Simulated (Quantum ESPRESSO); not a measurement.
# SrMg (Pm-3m) in Quantum ESPRESSO: further runs, part 3 of 3

Quantum ESPRESSO 7.5. The steps go on from the part before.

## 5. Wannier functions, PBEsol

File pw.in:

```
&CONTROL
  calculation = 'scf'
  prefix = 'pwscf'
  outdir = './tmp'
  pseudo_dir = './pseudo'
  tprnfor = .true.
  tstress = .true.
  disk_io = 'low'
/
&SYSTEM
  ibrav = 0
  nat = 2
  ntyp = 2
  ecutwfc = 45
  ecutrho = 360
  nbnd = 16
  occupations = 'smearing'
  smearing = 'fd'
  degauss = 0.00367493
/
&ELECTRONS
  conv_thr = 4d-10
  electron_maxstep = 120
  mixing_beta = 0.5
/
ATOMIC_SPECIES
Sr    87.6200 sr_pbesol_v1.uspp.F.UPF
Mg    24.3050 mg_pbesol_v1.4.uspp.F.UPF
CELL_PARAMETERS angstrom
   3.9000000000    0.0000000000    0.0000000000
   0.0000000000    3.9000000000    0.0000000000
   0.0000000000    0.0000000000    3.9000000000
ATOMIC_POSITIONS crystal
Sr     0.5000000000    0.5000000000    0.5000000000
Mg     0.0000000000    0.0000000000    0.0000000000
K_POINTS automatic
5 5 5 0 0 0
```

File nscf.in:

```
&CONTROL
  calculation = 'nscf'
  prefix = 'pwscf'
  outdir = './tmp'
  pseudo_dir = './pseudo'
  disk_io = 'low'
/
&SYSTEM
  ibrav = 0
  nat = 2
  ntyp = 2
  ecutwfc = 45
  ecutrho = 360
  nbnd = 27
  occupations = 'smearing'
  smearing = 'fd'
  degauss = 0.00367493
  nosym = .true.
  noinv = .true.
/
&ELECTRONS
  conv_thr = 1d-09
  electron_maxstep = 120
  mixing_beta = 0.5
  diago_full_acc = .true.
/
ATOMIC_SPECIES
Sr    87.6200 sr_pbesol_v1.uspp.F.UPF
Mg    24.3050 mg_pbesol_v1.4.uspp.F.UPF
CELL_PARAMETERS angstrom
   3.9000000000    0.0000000000    0.0000000000
   0.0000000000    3.9000000000    0.0000000000
   0.0000000000    0.0000000000    3.9000000000
ATOMIC_POSITIONS crystal
Sr     0.5000000000    0.5000000000    0.5000000000
Mg     0.0000000000    0.0000000000    0.0000000000
K_POINTS crystal
64
  0.00000000   0.00000000   0.00000000 1.56250000e-02
  0.00000000   0.00000000   0.25000000 1.56250000e-02
  0.00000000   0.00000000   0.50000000 1.56250000e-02
  0.00000000   0.00000000   0.75000000 1.56250000e-02
  0.00000000   0.25000000   0.00000000 1.56250000e-02
  0.00000000   0.25000000   0.25000000 1.56250000e-02
[... 56 lines left out ...]
  0.75000000   0.75000000   0.50000000 1.56250000e-02
  0.75000000   0.75000000   0.75000000 1.56250000e-02
```

File pw2wan.in:

```
&INPUTPP
  prefix = 'pwscf'
  outdir = './tmp'
  seedname = 'w'
  write_mmn = .true.
  write_amn = .true.
  scdm_proj = .true.
  scdm_entanglement = 'erfc'
  scdm_mu = 9.03
  scdm_sigma = 3
/
```

File bands.in:

```
&CONTROL
  calculation = 'bands'
  prefix = 'pwscf'
  outdir = './tmp'
  pseudo_dir = './pseudo'
  disk_io = 'low'
/
&SYSTEM
  ibrav = 0
  nat = 2
  ntyp = 2
  ecutwfc = 45
  ecutrho = 360
  nbnd = 27
  occupations = 'smearing'
  smearing = 'fd'
  degauss = 0.00367493
/
&ELECTRONS
  conv_thr = 1d-08
  electron_maxstep = 120
  mixing_beta = 0.5
  diago_full_acc = .true.
/
ATOMIC_SPECIES
Sr    87.6200 sr_pbesol_v1.uspp.F.UPF
Mg    24.3050 mg_pbesol_v1.4.uspp.F.UPF
CELL_PARAMETERS angstrom
   3.9000000000    0.0000000000    0.0000000000
   0.0000000000    3.9000000000    0.0000000000
   0.0000000000    0.0000000000    3.9000000000
ATOMIC_POSITIONS crystal
Sr     0.5000000000    0.5000000000    0.5000000000
Mg     0.0000000000    0.0000000000    0.0000000000
K_POINTS crystal
93
  0.00000000   0.00000000   0.00000000 1
  0.00000000   0.04166700   0.00000000 1
  0.00000000   0.08333300   0.00000000 1
  0.00000000   0.12500000   0.00000000 1
  0.00000000   0.16666700   0.00000000 1
  0.00000000   0.20833300   0.00000000 1
[... 85 lines left out ...]
  0.50000000   0.50000000   0.45833300 1
  0.50000000   0.50000000   0.50000000 1
```

File w.win:

```
num_wann = 13
num_bands = 22
auto_projections = true
dis_num_iter = 0
num_iter = 0
conv_tol = 1.0d-9
conv_window = 4
num_print_cycles = 40
fermi_energy = 7.0262
bands_plot = true
write_hr = true
mp_grid = 4 4 4
exclude_bands = 1-5
begin unit_cell_cart
ang
  3.9000000000   0.0000000000   0.0000000000
  0.0000000000   3.9000000000   0.0000000000
  0.0000000000   0.0000000000   3.9000000000
end unit_cell_cart
begin atoms_frac
Sr   0.5000000000   0.5000000000   0.5000000000
Mg   0.0000000000   0.0000000000   0.0000000000
end atoms_frac
begin kpoint_path
G   0.0000000000   0.0000000000   0.0000000000  X   0.0000000000   0.5000000000   0.0000000000
X   0.0000000000   0.5000000000   0.0000000000  M   0.5000000000   0.5000000000   0.0000000000
M   0.5000000000   0.5000000000   0.0000000000  G   0.0000000000   0.0000000000   0.0000000000
G   0.0000000000   0.0000000000   0.0000000000  R   0.5000000000   0.5000000000   0.5000000000
R   0.5000000000   0.5000000000   0.5000000000  X   0.0000000000   0.5000000000   0.0000000000
M   0.5000000000   0.5000000000   0.0000000000  R   0.5000000000   0.5000000000   0.5000000000
end kpoint_path
bands_num_points = 12
begin kpoints
  0.00000000   0.00000000   0.00000000
  0.00000000   0.00000000   0.25000000
  0.00000000   0.00000000   0.50000000
  0.00000000   0.00000000   0.75000000
  0.00000000   0.25000000   0.00000000
  0.00000000   0.25000000   0.25000000
[... 56 lines left out ...]
  0.75000000   0.75000000   0.50000000
  0.75000000   0.75000000   0.75000000
end kpoints
```

Potentials or basis: GBRV 1.5 PBEsol.

On the command line:

```bash
OMP_NUM_THREADS=1 pw.x -in pw.in > pw.out
OMP_NUM_THREADS=1 pw.x -in nscf.in > nscf.out
wannier90.x -pp w
OMP_NUM_THREADS=1 pw2wannier90.x -in pw2wan.in > pw2wan.out
wannier90.x w
OMP_NUM_THREADS=1 pw.x -in bands.in > bands.out
```

pw.out:

```text
This program is part of the open-source Quantum ESPRESSO suite
     for quantum simulation of materials; please cite
[... 9 lines left out ...]
     --------------------
     sticks:   dense  smooth     PW     G-vecs:    dense   smooth      PW
     Sum        1565     777    233                46297    16279    2601

     Using Slab Decomposition

     bravais-lattice index     =            0
     lattice parameter (alat)  =       7.3699  a.u.
     unit-cell volume          =     400.3045 (a.u.)^3
     number of atoms/cell      =            2
     number of atomic types    =            2
     number of electrons       =        20.00
     number of Kohn-Sham states=           16
     kinetic-energy cutoff     =      45.0000  Ry
     charge density cutoff     =     360.0000  Ry
     scf convergence threshold =      4.0E-10
     mixing beta               =       0.5000
     number of iterations used =            8  plain     mixing
     Exchange-correlation= SLA  PW   PSX  PSC
                           (   1   4  10   8   0   0   0)

     celldm(1)=   7.369932  celldm(2)=   0.000000  celldm(3)=   0.000000
     celldm(4)=   0.000000  celldm(5)=   0.000000  celldm(6)=   0.000000

     crystal axes: (cart. coord. in units of alat)
               a(1) = (   1.000000   0.000000   0.000000 )
               a(2) = (   0.000000   1.000000   0.000000 )
               a(3) = (   0.000000   0.000000   1.000000 )

     reciprocal axes: (cart. coord. in units 2 pi/alat)
               b(1) = (  1.000000  0.000000  0.000000 )
               b(2) = (  0.000000  1.000000  0.000000 )
               b(3) = (  0.000000  0.000000  1.000000 )

     PseudoPot. # 1 for Sr read from file:
     sr_pbesol_v1.uspp.F.UPF
     Pseudo is Ultrasoft + core correction, Zval = 10.0
     Generated by new atomic code, or converted to UPF format
     Using radial grid of  883 points,  6 beta functions with:
                l(1) =   0
                l(2) =   0
                l(3) =   1
                l(4) =   1
                l(5) =   2
                l(6) =   2
     Q(r) pseudized with  6 coefficients,  rinner =    1.400   1.400   1.400
                                                       1.400   1.400

     PseudoPot. # 2 for Mg read from file:
     mg_pbesol_v1.4.uspp.F.UPF
     Pseudo is Ultrasoft, Zval = 10.0
     Generated by new atomic code, or converted to UPF format
     Using radial grid of  821 points,  7 beta functions with:
                l(1) =   0
                l(2) =   0
                l(3) =   0
                l(4) =   1
                l(5) =   1
                l(6) =   2
                l(7) =   2
     Q(r) pseudized with  8 coefficients,  rinner =    1.200   1.200   1.200
                                                       1.200   1.200

     atomic species   valence    mass     pseudopotential
     Sr               10.00    87.62000     Sr( 1.00)
     Mg               10.00    24.30500     Mg( 1.00)

     48 Sym. Ops., with inversion, found

   Cartesian axes

     site n.     atom                  positions (alat units)
         1        Sr     tau(   1) = (   0.5000000   0.5000000   0.5000000  )
         2        Mg     tau(   2) = (   0.0000000   0.0000000   0.0000000  )

     number of k points=    10  Fermi-Dirac smearing, width (Ry)=  0.0037
                       cart. coord. in units 2pi/alat
        k(    1) = (   0.0000000   0.0000000   0.0000000), wk =   0.0160000
        k(    2) = (   0.0000000   0.0000000   0.2000000), wk =   0.0960000
        k(    3) = (   0.0000000   0.0000000   0.4000000), wk =   0.0960000
        k(    4) = (   0.0000000   0.2000000   0.2000000), wk =   0.1920000
        k(    5) = (   0.0000000   0.2000000   0.4000000), wk =   0.3840000
        k(    6) = (   0.0000000   0.4000000   0.4000000), wk =   0.1920000
        k(    7) = (   0.2000000   0.2000000   0.2000000), wk =   0.1280000
        k(    8) = (   0.2000000   0.2000000   0.4000000), wk =   0.3840000
        k(    9) = (   0.2000000   0.4000000   0.4000000), wk =   0.3840000
        k(   10) = (   0.4000000   0.4000000   0.4000000), wk =   0.1280000

     Dense  grid:    46297 G-vectors     FFT dimensions: (  45,  45,  45)

     Smooth grid:    16279 G-vectors     FFT dimensions: (  32,  32,  32)

     Initial potential from superposition of free atoms

     starting charge      19.6690, renormalised to      20.0000

     negative rho (up, down):  6.457E-02 0.000E+00
     Starting wfcs are   18 randomized atomic wfcs

     Self-consistent Calculation

     iteration #  1     ecut=    45.00 Ry     beta= 0.50
     Davidson diagonalization with overlap
     ethr =  1.00E-02,  avg # of iterations =  4.3

     Threshold (ethr) on eigenvalues was too large:
     Diagonalizing with lowered threshold

     Davidson diagonalization with overlap
     ethr =  4.28E-04,  avg # of iterations =  2.0

     negative rho (up, down):  6.399E-02 0.000E+00
[... 49 lines left out ...]
     iteration #  7     ecut=    45.00 Ry     beta= 0.50
     Davidson diagonalization with overlap
     ethr =  1.13E-10,  avg # of iterations =  1.7

     negative rho (up, down):  6.548E-02 0.000E+00

     End of self-consistent calculation

          k = 0.0000 0.0000 0.0000 (  2007 PWs)   bands (ev):

   -68.3419 -35.3066 -35.3066 -35.3066 -28.3979 -10.3686 -10.3686 -10.3686
     1.8080   7.6979   7.6979  11.5059  11.5059  12.2193  12.2197  12.2197
[... 43 lines left out ...]
   -68.3418 -35.3078 -35.3078 -35.3078 -28.3515 -10.5684 -10.5638 -10.5638
     5.5426   6.4890   6.4890   9.2415  10.1356  10.5054  10.5054  14.4269

     the Fermi energy is     7.0262 ev

!    total energy              =    -195.17765332 Ry
     estimated scf accuracy    <          1.4E-10 Ry
     smearing contrib. (-TS)   =      -0.00079811 Ry
     internal energy E=F+TS    =    -195.17685520 Ry

     The total energy is F=E-TS. E is the sum of the following terms:
     one-electron contribution =    -124.29636725 Ry
     hartree contribution      =      62.63845486 Ry
     xc contribution           =     -34.75999888 Ry
     ewald contribution        =     -98.75894393 Ry

     convergence has been achieved in   7 iterations

     negative rho (up, down):  6.548E-02 0.000E+00

     Forces acting on atoms (cartesian axes, Ry/au):

     atom    1 type  1   force =     0.00000000    0.00000000    0.00000000
     atom    2 type  2   force =     0.00000000    0.00000000    0.00000000

     Total force =     0.000000     Total SCF correction =     0.000000

     Computing stress (Cartesian axis) and pressure

     negative rho (up, down):  6.548E-02 0.000E+00
          total   stress  (Ry/bohr**3)                   (kbar)     P=       48.85
   0.00033205   0.00000000   0.00000000           48.85        0.00        0.00
   0.00000000   0.00033205   0.00000000            0.00       48.85        0.00
   0.00000000   0.00000000   0.00033205            0.00        0.00       48.85

=------------------------------------------------------------------------------=
   JOB DONE.
=------------------------------------------------------------------------------=
```

It took 54 s on 1 thread of Intel Xeon 6975P-C (Granite Rapids), shared host; peak memory 0.21 GiB.

Results:

```yaml
Free_energy: -2655.5273 eV
Pressure: 4.9 GPa
Band_gap_on_the_k_mesh: none (metal or under the smearing width)
Total_Wannier_spread: 55.29 Å² over 13 functions
RMS_miss_of_the_Wannier_bands: 0.153 eV
```

Levels at the corners of the path, in eV from the Fermi level:
```tsv
point	band 7	band 8	band 9	band 10	band 11	band 12	band 13	band 14
Γ	-17.39	-17.39	-5.22	0.67	0.67	4.48	4.48	4.48
X	-17.37	-17.37	-2.58	-2.43	1.71	2.44	2.44	5.29
M	-17.65	-17.34	-2.35	0.23	0.23	0.42	3.34	3.34
Γ	-17.39	-17.39	-5.22	0.67	0.67	4.48	4.48	4.48
R	-17.61	-17.61	-0.78	-0.78	-0.78	1.26	3.88	3.88
X	-17.37	-17.37	-2.58	-2.43	1.71	2.44	2.44	5.29
M	-17.65	-17.34	-2.35	0.23	0.23	0.42	3.34	3.34
R	-17.61	-17.61	-0.78	-0.78	-0.78	1.26	3.88	3.88
```

Wannier functions:
| function | nearest atom | distance (Å) | spread (Å²) | on-site energy from the reference level (eV) |
| --- | --- | --- | --- | --- |
| 1 | 1 Sr | 0.26 | 2.75 | -5.15 |
| 2 | 1 Sr | 0.27 | 2.77 | -5.25 |
| 3 | 1 Sr | 0.25 | 2.58 | -5.32 |
| 4 | 1 Sr | 0.26 | 2.79 | -5.07 |
| 5 | 1 Sr | 0.31 | 2.92 | -4.79 |
| 6 | 1 Sr | 0.25 | 2.84 | -4.87 |
| 7 | 1 Sr | 0.69 | 4.12 | 0.65 |
| 8 | 2 Mg | 1.37 | 6.48 | 3.13 |
| 9 | 1 Sr | 0.64 | 4.26 | 0.15 |
| 10 | 2 Mg | 1.39 | 6.61 | 3.08 |
| 11 | 1 Sr | 0.62 | 4.25 | -0.66 |
| 12 | 2 Mg | 1.45 | 6.63 | 2.92 |
| 13 | 2 Mg | 1.43 | 6.31 | 2.75 |

Parts of the spread (Å²): invariant 28.06, diagonal 1.326, off-diagonal 25.91, total 55.29. Against the direct bands the interpolation misses by 153 meV (root mean square) and 897 meV at most, for states up to 1 eV over the reference level.

Caveat: the k mesh is coarse.

## 6. The runs side by side

```tsv
task	level	potentials or basis	cell	k mesh	cutoff (eV)	smearing	form of the LDA correlation	iterations	k mesh for the Wannier functions	gap on the mesh (eV)	pressure (GPa)
phonons	PBEsol	GBRV 1.5 PBEsol	relaxed	7 × 7 × 7	612	cold 0.2 eV	-	-	-	none	0.0
phonons	PBE	JTH 2.0 PBE	relaxed	7 × 7 × 7	490	gaussian 0.2 eV	-	-	-	none	0.2
phonons	LDA	JTH 2.0 LDA	relaxed	7 × 7 × 7	490	cold 0.2 eV	PW92	-	-	none	0.1
Wannier functions	PBEsol	GBRV 1.5 PBEsol	as given	5 × 5 × 5	612	fermi-dirac 0.05 eV	-	0	4 × 4 × 4	none	4.9
```

Alike in all rows: no spin polarisation.

Caveats: the mesh is thin for the phonons of a metal (some runs); the cutoff is low for these files, which shifts pressure and relaxed volume (some runs); before the sum rule the acoustic modes lie tens of cm⁻¹ from zero, a sign that the density grid also shifts the optical modes (some runs).

Total energies depend on the potentials used, so only differences within one code and one set of settings carry meaning.
